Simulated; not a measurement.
# He in [He]: an all-electron calculation

Wanted: eigenvalues, radial structure and energy terms of neutral helium.

Program: a radial shooting solver on a logarithmic mesh, Libxc functionals. Level of theory: non-relativistic Kohn-Sham, exchange-only PBE, spin-polarised, spherical densities, point nucleus. These are calculated values, not measurements, unless marked.

## (1) The atom as given

```
element       : helium (Z = 2)
charge        : 0
electrons     : 2
configuration : [He]
```

The outer shells:

He
```
1s [↑↓]
```

## (2) The calculation

Settings of this run:

```text
Z 2
configuration [He]
relativity non-relativistic
functional pbe,
spin polarised
nucleus point
```

The run is started by

```console
> python run_ks.py task.json out
```

This one command runs every case of the session in turn.

Q: Predict the outcome of this run.

The runs gave:

| quantity | value |
| --- | --- |
| total energy | -2.85204 hartree |
| exchange-correlation share of it | 35.12 % |
| −T/E | 1.0000 |
| highest occupied level | 1s, -15.050 eV |
| most extended occupied level | 1s up, <r> = 0.953 bohr |
| radius at density 0.001 e/bohr³ | 2.57 bohr |
| maxima of the radial density | 1 |
| ionisation energy, NIST | 24.587 (exp.) eV |

The radial density shows 1 maxima for 1 occupied principal shells. −T/E = 1.0000, near the virial value of 1. Minus the highest eigenvalue, 15.050 eV, is 61 % of the tabulated ionisation energy (24.587 eV); the potential of a semilocal functional falls off too fast, so its top eigenvalue is too shallow. 

**Sources of the measured values.**

From NIST: ionisation energy of He 24.5874 eV.

Run time: the run behind this needed 0.04 s (wall time) on one thread (processor not recorded).
